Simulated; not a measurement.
# Be: a two-dimensional strain map

This session takes Be and sets out to map the energy over biaxial and axial strain.

Program: an electronic-structure code. Level of theory: DFT r2SCAN, scalar-relativistic, plane waves, PAW. These are calculated values, not measurements.

1 further run of the same task is left out (set aside as unsound or not needed).

### Step 1. The structure to begin with

It takes space group Im-3m (No. 229, cubic). Conventional cell: a = 2.506 Å, b = 2.506 Å, c = 2.506 Å, α = 90.00°, β = 90.00°, γ = 90.00°. Around Be (site symmetry m-3m) lie 8 Be at 2.17 Å.

As a file:

```cif
data_structure
_symmetry_space_group_name_H-M 'Im-3m'
_symmetry_Int_Tables_number 229
_cell_length_a 2.5062
_cell_length_b 2.5062
_cell_length_c 2.5062
_cell_angle_alpha 90.000
_cell_angle_beta 90.000
_cell_angle_gamma 90.000
_cell_volume 15.74
loop_
_atom_site_label
_atom_site_type_symbol
_atom_site_symmetry_multiplicity
_atom_site_Wyckoff_symbol
_atom_site_fract_x
_atom_site_fract_y
_atom_site_fract_z
_atom_site_occupancy
Be1 Be 2 a 0.00000 0.00000 0.00000 1
```

Source of the structure: the Materials Project (structure only).

### Step 2. A first look at the start

input.yaml

```yaml
crystal:
  lattice:
    - [-1.2531209513, 1.2531209513, 1.2531209513]
    - [1.2531209513, -1.2531209513, 1.2531209513]
    - [1.2531209513, 1.2531209513, -1.2531209513]
  atoms:
    - { symbol: Be, position: [0.0, 0.0, 0.0] }
basis:
  ecutwfc: 500
kpoints:
  mp_grid: { grid: [10, 10, 10] }
hamiltonian:
  xc: r2scan
scf:
  occupations: { method: gaussian, width: 0.1 }
output:
  forces: true
  stress: true
  eigenvalues: true
```

The program printed:

```text
[... 30 lines left out ...]
SCF 1 converged in 6 iterations: F = -93.227965 eV  dr2 = 2.08e-9
SCF converged after 6 iterations
Free energy (F): -93.227965 eV
Harris-Foulkes:  -93.227965 eV  (|F-HF|=4.67e-11)
Internal energy: -93.227355 eV  (E = F + TS)
E sigma→0 (E₀):  -93.227660 eV
Entropy (-TS):   -0.000610 eV (-0.610 meV/atom)
Fermi energy:    9.013948 eV
--- Per-component energies (eV) ---
  E_band       = 5.743643
  E_kinetic    = 21.074623
  E_local      = 3.314903  (includes V_loc(G=0)·N_el)
  E_nonlocal   = 4.068300
  E_hartree    = 0.027135
  E_xc         = -18.998927
  E_vxc        = -22.340021  (∫ρ·V_xc dr)
  E_paw        = -60.882834  (= ΣΔE_a)
  E_vpaw       = -1.306101  (= ΣTr[D̂ρ^β])
  E_aug_tail   = -0.000000  (compensation charges beyond the density's cutoff)
  E_vtau       = 0.877669  (kinetic-family band-sum trace: ∫τ·v_τ [+ j·A + Jᵃ·Aᵃ] dr)
  E_ewald      = -41.818526
  E_core_change = -0.012027  (= ΣΔE_core)
  E_smearing   = -0.000610  (= −TS)
  E_closure    = 0.000000  (closes the sum)
  Σ components = -93.227965   (vs F -93.227965, Δ=0.00e0)
--- Forces (eV/Å), atoms counted from 1 ---
  atom   1  Be     0.00000000     0.00000000    -0.00000000
  max |Σ_I F_I| component: 6.90e-34 eV/Å
--- Stress (GPa, compression-positive) ---
       -0.777640      -0.000000       0.000000
        0.000000      -0.777640      -0.000000
       -0.000000       0.000000      -0.777640
  P = ⅓ Tr σ = -0.7776 GPa (-7.776 kbar)
--- Band table (eV; the first three rows and the last of 47) ---
  k-point 0: bands = ["-3.9873", "30.2483", "30.2483", "30.2483", "41.2803"]
  k-point 1: bands = ["-3.6080", "28.2239", "28.8397", "29.7824", "38.0216"]
  k-point 2: bands = ["-2.4704", "22.9583", "26.3751", "28.5743", "34.8954"]
  k-point 46: bands = ["13.5517", "13.5517", "13.5517", "19.2301", "19.2301"]
```

Run time: 0.92 s. Hardware: 1 thread of an x86-64 CPU, shared host; peak memory 0.31 GiB.

The cell is taken as given, not relaxed at this level.

### Step 3. The reference: the undisturbed cell on the scan's mesh

input.yaml: that of step 2 with these lines changed.

```diff
@@ -10,3 +10,3 @@
 kpoints:
-  mp_grid: { grid: [10, 10, 10] }
+  mp_grid: { grid: [26, 26, 26] }
 hamiltonian:
@@ -14,3 +14,3 @@
 scf:
-  occupations: { method: gaussian, width: 0.1 }
+  occupations: { method: gaussian, width: 0.15 }
 output:
```

The program printed, shortened:

```text
Warning: RAYON_NUM_THREADS=1 ignored (pool sized by the plan → 1); use --threads N
[...]
Pseudopotentials: kind: paw
Pseudopotential: Be, paw, valence charge 2, recommended cutoff 500 eV (meta_gga), Be.paw
Functional definition: r2SCAN
[...]
Crystal: 1 atoms, lattice volume = 7.871 Å³
Basis set: ecut = 500 eV, 201 PW (Γ), exchange–correlation on 64×64×64 points (64 copies of the dense FFT grid, shifted against one another)
Bands: 5, of which v1, the nominal top of the filled ones, is band 1 counted from 1 (0 counted from 0)
Symmetry: 48 space group operations
Space group: Im-3m (ITA 229), of the structure as read, at distance tolerance 2.0e-5 Å
k-points: 511 of 17576
[...]
SCF iter   1: F=—  HF=-93.234069 eV  |F-HF|=—  |Δ(HF+E_count)|=         —  Δρ=3.69e-3  dr2=7.52e-4  dr2_τ=2.97e-2  ethr=1.77e-3  ⟨swp⟩=5.0  Hψ=24376  notcnv=0
[...]
SCF iter   6: F=-93.239424 eV  HF=-93.239424 eV  |F-HF|=5.27e-11  |Δ(HF+E_count)|=   4.16e-9  Δρ=7.38e-6  dr2=2.73e-9  dr2_τ=2.68e-11  ethr=5.00e-9  ⟨swp⟩=4.0  Hψ=11942  notcnv=0
[...]
SCF converged after 6 iterations
Free energy (F): -93.239424 eV
[...]
E sigma→0 (E₀):  -93.239042 eV
Entropy (-TS):   -0.000764 eV (-0.764 meV/atom)
Fermi energy:    9.161541 eV
[...]
--- Forces (eV/Å), atoms counted from 1 ---
  atom   1  Be     0.00000000     0.00000000     0.00000000
[...]
--- Stress (GPa, compression-positive) ---
       -0.890228       0.000000      -0.000000
       -0.000000      -0.890228       0.000000
        0.000000       0.000000      -0.890228
  P = ⅓ Tr σ = -0.8902 GPa (-8.902 kbar)
--- Band table (eV; the first three rows and the last of 511) ---
  k-point 0: bands = ["-3.9870", "30.2473", "30.2473", "30.2473", "41.2797"]
[...]
```

Run time: 5.5 s. Hardware: 1 thread of an x86-64 CPU, shared host; peak memory 0.36 GiB.

The reference gives a free energy of -93.2394 eV, pressure -0.89 GPa, largest force 0.000 eV/Å and gap on the mesh none (metal).

### Step 4. Next: a two-dimensional strain map

The cell is strained by p along both x and y and by q along z, with fractional coordinates fixed.

### Step 5. At p = -0.080, q = -0.080

input.yaml: that of step 3 with these lines changed.

```diff
@@ -2,5 +2,5 @@
   lattice:
-    - [-1.2531209513, 1.2531209513, 1.2531209513]
-    - [1.2531209513, -1.2531209513, 1.2531209513]
-    - [1.2531209513, 1.2531209513, -1.2531209513]
+    - [-1.1528712752, 1.1528712752, 1.1528712752]
+    - [1.1528712752, -1.1528712752, 1.1528712752]
+    - [1.1528712752, 1.1528712752, -1.1528712752]
   atoms:
```

The program printed, shortened:

```text
Warning: RAYON_NUM_THREADS=1 ignored (pool sized by the plan → 1); use --threads N
[...]
Pseudopotentials: kind: paw
Pseudopotential: Be, paw, valence charge 2, recommended cutoff 500 eV (meta_gga), Be.paw
Functional definition: r2SCAN
[...]
Crystal: 1 atoms, lattice volume = 6.129 Å³
Basis set: ecut = 500 eV, 141 PW (Γ), exchange–correlation on 60×60×60 points (64 copies of the dense FFT grid, shifted against one another)
Bands: 5, of which v1, the nominal top of the filled ones, is band 1 counted from 1 (0 counted from 0)
Symmetry: 48 space group operations
Space group: Im-3m (ITA 229), of the structure as read, at distance tolerance 1.8e-5 Å
k-points: 511 of 17576
[...]
SCF iter   1: F=—  HF=-93.038865 eV  |F-HF|=—  |Δ(HF+E_count)|=         —  Δρ=3.42e-3  dr2=4.10e-4  dr2_τ=5.25e-2  ethr=1.77e-3  ⟨swp⟩=4.5  Hψ=23516  notcnv=0
[...]
SCF iter   6: F=-93.038603 eV  HF=-93.038603 eV  |F-HF|=1.30e-11  |Δ(HF+E_count)|=  6.93e-10  Δρ=2.36e-6  dr2=1.76e-10  dr2_τ=3.06e-12  ethr=2.71e-9  ⟨swp⟩=2.1  Hψ=7734  notcnv=0
[...]
SCF converged after 6 iterations
Free energy (F): -93.038603 eV
[...]
E sigma→0 (E₀):  -93.038360 eV
Entropy (-TS):   -0.000485 eV (-0.485 meV/atom)
Fermi energy:    11.809378 eV
[...]
--- Forces (eV/Å), atoms counted from 1 ---
  atom   1  Be    -0.00000000    -0.00000000    -0.00000000
[...]
--- Stress (GPa, compression-positive) ---
       45.529246      -0.000000      -0.000000
        0.000000      45.529246       0.000000
        0.000000      -0.000000      45.529246
  P = ⅓ Tr σ = 45.5292 GPa (455.292 kbar)
--- Band table (eV; the first three rows and the last of 511) ---
  k-point 0: bands = ["-2.8995", "37.4594", "37.4594", "37.4594", "49.4225"]
[...]
```

Run time: 3.8 s. Hardware: 1 thread of an x86-64 CPU, shared host; peak memory 0.35 GiB.

### Step 6. At p = -0.080, q = 0.000

input.yaml: that of step 5 with these lines changed.

```diff
@@ -2,5 +2,5 @@
   lattice:
-    - [-1.1528712752, 1.1528712752, 1.1528712752]
-    - [1.1528712752, -1.1528712752, 1.1528712752]
-    - [1.1528712752, 1.1528712752, -1.1528712752]
+    - [-1.1528712752, 1.1528712752, 1.2531209513]
+    - [1.1528712752, -1.1528712752, 1.2531209513]
+    - [1.1528712752, 1.1528712752, -1.2531209513]
   atoms:
```

The program printed, shortened:

```text
[...]
SCF converged after 6 iterations
Free energy (F): -93.146444 eV
[...]
E sigma→0 (E₀):  -93.145939 eV
Entropy (-TS):   -0.001011 eV (-1.011 meV/atom)
Fermi energy:    10.908396 eV
[...]
--- Forces (eV/Å), atoms counted from 1 ---
  atom   1  Be     0.00000000     0.00000000     0.00000000
[...]
--- Stress (GPa, compression-positive) ---
       28.252120       0.000000      -0.000000
        0.000000      28.252120      -0.000000
       -0.000000      -0.000000      22.679981
  P = ⅓ Tr σ = 26.3947 GPa (263.947 kbar)
--- Band table (eV; the first three rows and the last of 1330) ---
  k-point 0: bands = ["-3.3129", "34.4860", "35.0050", "35.0050", "45.3254"]
[...]
```

Run time: 11 s. Hardware: 1 thread of an x86-64 CPU, shared host; peak memory 0.41 GiB.

### Step 7. Point p = -0.080, q = 0.080

input.yaml: that of step 6 with these lines changed.

```diff
@@ -2,5 +2,5 @@
   lattice:
-    - [-1.1528712752, 1.1528712752, 1.2531209513]
-    - [1.1528712752, -1.1528712752, 1.2531209513]
-    - [1.1528712752, 1.1528712752, -1.2531209513]
+    - [-1.1528712752, 1.1528712752, 1.3533706274]
+    - [1.1528712752, -1.1528712752, 1.3533706274]
+    - [1.1528712752, 1.1528712752, -1.3533706274]
   atoms:
```

The program printed, shortened:

```text
Warning: RAYON_NUM_THREADS=1 ignored (pool sized by the plan → 1); use --threads N
[...]
Pseudopotentials: kind: paw
Pseudopotential: Be, paw, valence charge 2, recommended cutoff 500 eV (meta_gga), Be.paw
Functional definition: r2SCAN
[...]
Crystal: 1 atoms, lattice volume = 7.195 Å³
Basis set: ecut = 500 eV, 165 PW (Γ), exchange–correlation on 64×64×64 points (64 copies of the dense FFT grid, shifted against one another)
Bands: 5, of which v1, the nominal top of the filled ones, is band 1 counted from 1 (0 counted from 0)
Symmetry: 16 space group operations
Space group: I4/mmm (ITA 139), of the structure as read, at distance tolerance 1.9e-5 Å
k-points: 1330 of 17576
[...]
SCF iter   1: F=—  HF=-93.197125 eV  |F-HF|=—  |Δ(HF+E_count)|=         —  Δρ=3.78e-3  dr2=6.87e-4  dr2_τ=3.65e-2  ethr=1.77e-3  ⟨swp⟩=4.9  Hψ=63203  notcnv=0
[...]
SCF iter   6: F=-93.200356 eV  HF=-93.200356 eV  |F-HF|=1.29e-10  |Δ(HF+E_count)|=   9.40e-9  Δρ=5.18e-6  dr2=1.24e-9  dr2_τ=7.37e-12  ethr=5.00e-9  ⟨swp⟩=3.9  Hψ=27614  notcnv=0
[...]
SCF converged after 6 iterations
Free energy (F): -93.200356 eV
[...]
E sigma→0 (E₀):  -93.199679 eV
Entropy (-TS):   -0.001354 eV (-1.354 meV/atom)
Fermi energy:    9.957573 eV
[...]
--- Forces (eV/Å), atoms counted from 1 ---
  atom   1  Be     0.00000000    -0.00000000    -0.00000000
[...]
--- Stress (GPa, compression-positive) ---
       13.660989      -0.000000      -0.000000
       -0.000000      13.660989       0.000000
       -0.000000       0.000000      10.766156
  P = ⅓ Tr σ = 12.6960 GPa (126.960 kbar)
--- Band table (eV; the first three rows and the last of 1330) ---
  k-point 0: bands = ["-3.6496", "32.1576", "32.6582", "32.6582", "42.1818"]
[...]
```

Run time: 13 s. Hardware: 1 thread of an x86-64 CPU, shared host; peak memory 0.44 GiB.

### Step 8. Point p = 0.000, q = -0.080

input.yaml: that of step 7 with these lines changed.

```diff
@@ -2,5 +2,5 @@
   lattice:
-    - [-1.1528712752, 1.1528712752, 1.3533706274]
-    - [1.1528712752, -1.1528712752, 1.3533706274]
-    - [1.1528712752, 1.1528712752, -1.3533706274]
+    - [-1.2531209513, 1.2531209513, 1.1528712752]
+    - [1.2531209513, -1.2531209513, 1.1528712752]
+    - [1.2531209513, 1.2531209513, -1.1528712752]
   atoms:
```

The program printed, shortened:

```text
Warning: RAYON_NUM_THREADS=1 ignored (pool sized by the plan → 1); use --threads N
[...]
Pseudopotentials: kind: paw
Pseudopotential: Be, paw, valence charge 2, recommended cutoff 500 eV (meta_gga), Be.paw
Functional definition: r2SCAN
[...]
Crystal: 1 atoms, lattice volume = 7.241 Å³
Basis set: ecut = 500 eV, 185 PW (Γ), exchange–correlation on 64×64×64 points (64 copies of the dense FFT grid, shifted against one another)
Bands: 5, of which v1, the nominal top of the filled ones, is band 1 counted from 1 (0 counted from 0)
Symmetry: 16 space group operations
Space group: I4/mmm (ITA 139), of the structure as read, at distance tolerance 1.9e-5 Å
k-points: 1330 of 17576
[...]
SCF iter   1: F=—  HF=-93.204009 eV  |F-HF|=—  |Δ(HF+E_count)|=         —  Δρ=3.73e-3  dr2=6.64e-4  dr2_τ=3.56e-2  ethr=1.77e-3  ⟨swp⟩=4.9  Hψ=62949  notcnv=0
[...]
SCF iter   6: F=-93.207479 eV  HF=-93.207479 eV  |F-HF|=8.09e-11  |Δ(HF+E_count)|=   4.65e-9  Δρ=4.05e-6  dr2=7.63e-10  dr2_τ=5.48e-12  ethr=5.00e-9  ⟨swp⟩=3.7  Hψ=23586  notcnv=0
[...]
SCF converged after 6 iterations
Free energy (F): -93.207479 eV
[...]
E sigma→0 (E₀):  -93.206480 eV
Entropy (-TS):   -0.001997 eV (-1.997 meV/atom)
Fermi energy:    9.895613 eV
[...]
--- Forces (eV/Å), atoms counted from 1 ---
  atom   1  Be     0.00000000     0.00000000     0.00000000
[...]
--- Stress (GPa, compression-positive) ---
        7.835157      -0.000000       0.000000
       -0.000000       7.835157      -0.000000
        0.000000       0.000000      19.526363
  P = ⅓ Tr σ = 11.7322 GPa (117.322 kbar)
--- Band table (eV; the first three rows and the last of 1330) ---
  k-point 0: bands = ["-3.6737", "32.0129", "32.0129", "33.1976", "41.1734"]
[...]
```

Run time: 12 s. Hardware: 1 thread of an x86-64 CPU, shared host; peak memory 0.45 GiB.

### Step 9. At p = 0.000, q = 0.080

input.yaml: that of step 8 with these lines changed.

```diff
@@ -2,5 +2,5 @@
   lattice:
-    - [-1.2531209513, 1.2531209513, 1.1528712752]
-    - [1.2531209513, -1.2531209513, 1.1528712752]
-    - [1.2531209513, 1.2531209513, -1.1528712752]
+    - [-1.2531209513, 1.2531209513, 1.3533706274]
+    - [1.2531209513, -1.2531209513, 1.3533706274]
+    - [1.2531209513, 1.2531209513, -1.3533706274]
   atoms:
```

The program printed, shortened:

```text
[...]
SCF converged after 6 iterations
Free energy (F): -93.214816 eV
[...]
E sigma→0 (E₀):  -93.213508 eV
Entropy (-TS):   -0.002616 eV (-2.616 meV/atom)
Fermi energy:    8.343978 eV
[...]
--- Forces (eV/Å), atoms counted from 1 ---
  atom   1  Be     0.00000000     0.00000000     0.00000000
[...]
--- Stress (GPa, compression-positive) ---
       -8.041391       0.000000       0.000000
        0.000000      -8.041391       0.000000
        0.000000       0.000000      -9.063648
  P = ⅓ Tr σ = -8.3821 GPa (-83.821 kbar)
--- Band table (eV; the first three rows and the last of 1330) ---
  k-point 0: bands = ["-4.2430", "27.9612", "28.3523", "28.3523", "38.0713"]
[...]
```

It took 12 s on 1 thread of an x86-64 CPU, shared host; peak memory 0.47 GiB.

### Step 10. p = 0.080, q = -0.080

input.yaml: that of step 9 with these lines changed.

```diff
@@ -2,5 +2,5 @@
   lattice:
-    - [-1.2531209513, 1.2531209513, 1.3533706274]
-    - [1.2531209513, -1.2531209513, 1.3533706274]
-    - [1.2531209513, 1.2531209513, -1.3533706274]
+    - [-1.3533706274, 1.3533706274, 1.1528712752]
+    - [1.3533706274, -1.3533706274, 1.1528712752]
+    - [1.3533706274, 1.3533706274, -1.1528712752]
   atoms:
```

The program printed, shortened:

```text
Warning: RAYON_NUM_THREADS=1 ignored (pool sized by the plan → 1); use --threads N
[...]
Pseudopotentials: kind: paw
Pseudopotential: Be, paw, valence charge 2, recommended cutoff 500 eV (meta_gga), Be.paw
Functional definition: r2SCAN
[...]
Crystal: 1 atoms, lattice volume = 8.446 Å³
Basis set: ecut = 500 eV, 201 PW (Γ), exchange–correlation on 72×72×72 points (64 copies of the dense FFT grid, shifted against one another)
Bands: 5, of which v1, the nominal top of the filled ones, is band 1 counted from 1 (0 counted from 0)
Symmetry: 16 space group operations
Space group: I4/mmm (ITA 139), of the structure as read, at distance tolerance 2.0e-5 Å
k-points: 1330 of 17576
[...]
SCF iter   1: F=—  HF=-93.190983 eV  |F-HF|=—  |Δ(HF+E_count)|=         —  Δρ=3.44e-3  dr2=7.24e-4  dr2_τ=2.45e-2  ethr=1.77e-3  ⟨swp⟩=5.0  Hψ=64084  notcnv=0
[...]
SCF iter   6: F=-93.196526 eV  HF=-93.196526 eV  |F-HF|=3.16e-11  |Δ(HF+E_count)|=  2.45e-10  Δρ=1.07e-6  dr2=5.56e-11  dr2_τ=1.35e-12  ethr=1.93e-10  ⟨swp⟩=1.1  Hψ=18349  notcnv=0
[...]
SCF converged after 6 iterations
Free energy (F): -93.196526 eV
[...]
E sigma→0 (E₀):  -93.195351 eV
Entropy (-TS):   -0.002349 eV (-2.349 meV/atom)
Fermi energy:    7.908896 eV
[...]
--- Forces (eV/Å), atoms counted from 1 ---
  atom   1  Be     0.00000000    -0.00000000     0.00000000
[...]
--- Stress (GPa, compression-positive) ---
       -9.621189       0.000000      -0.000000
        0.000000      -9.621189      -0.000000
        0.000000       0.000000       3.503924
  P = ⅓ Tr σ = -5.2462 GPa (-52.462 kbar)
--- Band table (eV; the first three rows and the last of 1330) ---
  k-point 0: bands = ["-4.2280", "27.2433", "27.2433", "29.8413", "34.7436"]
[...]
```

Wall time 13 s (1 thread of an x86-64 CPU, shared host); peak memory 0.46 GiB.

### Step 11. p = 0.080, q = 0.000

input.yaml: that of step 10 with these lines changed.

```diff
@@ -2,5 +2,5 @@
   lattice:
-    - [-1.3533706274, 1.3533706274, 1.1528712752]
-    - [1.3533706274, -1.3533706274, 1.1528712752]
-    - [1.3533706274, 1.3533706274, -1.1528712752]
+    - [-1.3533706274, 1.3533706274, 1.2531209513]
+    - [1.3533706274, -1.3533706274, 1.2531209513]
+    - [1.3533706274, 1.3533706274, -1.2531209513]
   atoms:
```

The program printed, shortened:

```text
[...]
SCF converged after 6 iterations
Free energy (F): -93.167910 eV
[...]
E sigma→0 (E₀):  -93.166740 eV
Entropy (-TS):   -0.002339 eV (-2.339 meV/atom)
Fermi energy:    7.473132 eV
[...]
--- Forces (eV/Å), atoms counted from 1 ---
  atom   1  Be     0.00000000     0.00000000     0.00000000
[...]
--- Stress (GPa, compression-positive) ---
      -14.445811       0.000000      -0.000000
        0.000000     -14.445811      -0.000000
       -0.000000       0.000000     -13.430101
  P = ⅓ Tr σ = -14.1072 GPa (-141.072 kbar)
--- Band table (eV; the first three rows and the last of 1330) ---
  k-point 0: bands = ["-4.4679", "26.0616", "26.0616", "26.8926", "34.8223"]
[...]
```

Wall time 14 s (1 thread of an x86-64 CPU, shared host); peak memory 0.48 GiB.

### Step 12. All points together

Energy above the undisturbed cell in meV/atom; points alike by symmetry are filled in, and a dash was not computed:

| p \ q | -0.080 | -0.040 | 0.000 | 0.040 | 0.080 |
| --- | --- | --- | --- | --- | --- |
| -0.080 | 200.8 | – | 93.0 | – | 39.1 |
| -0.040 | – | – | – | – | – |
| 0.000 | 31.9 | – | 0.0 | – | 24.6 |
| 0.040 | – | – | – | – | – |
| 0.080 | 42.9 | – | 71.5 | – | – |

Pressure in GPa:

```
 p \ q  -0.080  -0.040  0.000  0.040  0.080
-0.080    45.5       –   26.4      –   12.7
-0.040       –       –      –      –      –
 0.000    11.7       –   -0.9      –   -8.4
 0.040       –       –      –      –      –
 0.080    -5.2       –  -14.1      –      –
```

### Step 13. Summary of results

```
                         quantity                                        value
                    highest point  200.8 meV/atom at (p, q) = (-0.080, -0.080)
lowest point away from the origin              24.6 meV/atom at (0.000, 0.080)
```

In words: The undisturbed cell is the lowest computed point.
